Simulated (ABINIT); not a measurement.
## HfB: band structure with PBE

The system is HfB.

```
Hf B
1.0
     0.00000    2.31000    2.31000
     2.31000    0.00000    2.31000
     2.31000    2.31000    0.00000
Hf B
1 1
Direct
  0.50000 0.50000 0.50000
  0.00000 0.00000 0.00000
```

```json
{
  "Program": "ABINIT 10.8.3 (patched build)",
  "Task": "band structure",
  "Functional": "PBE",
  "Potentials or basis": "JTH PAW PBE v2.0",
  "Cutoff": "517 eV",
  "k mesh": "10 × 10 × 10",
  "Occupations": "fermi-dirac, width 0.05 eV",
  "Spin": "spin-orbit coupling, no magnetisation",
  "Fine-grid cutoff": "1034.03 eV"
}
```

```json
{"Pressure": "30.2 GPa", "Band gap on the k mesh": "none (metal or under the smearing width)", "Valence electrons inside the program's atomic spheres": "Hf 9.76; B 1.83"}
```

Levels at the corners of the path, in eV from the Fermi level:
```csv
point,band 14,band 15,band 16,band 17,band 18,band 19
Γ,2.10,2.38,2.38,3.82,3.82,4.05
X,-0.95,2.21,2.21,2.65,2.65,6.25
W,-1.32,-1.02,-1.02,5.51,5.51,5.55
K,-1.14,0.32,0.32,3.13,3.13,6.85
Γ,2.10,2.38,2.38,3.82,3.82,4.05
L,-1.43,-1.32,-1.32,6.50,6.50,6.55
U,-1.14,0.32,0.32,3.13,3.13,6.85
W,-1.32,-1.02,-1.02,5.51,5.51,5.55
L,-1.43,-1.32,-1.32,6.50,6.50,6.55
K,-1.14,0.32,0.32,3.13,3.13,6.85
```

Run time: 2.5 min on 1 thread of Arm Neoverse V1 (shared host), peak memory 0.16 GiB.

Caveat: the pressure on the cell as given is tens of GPa.
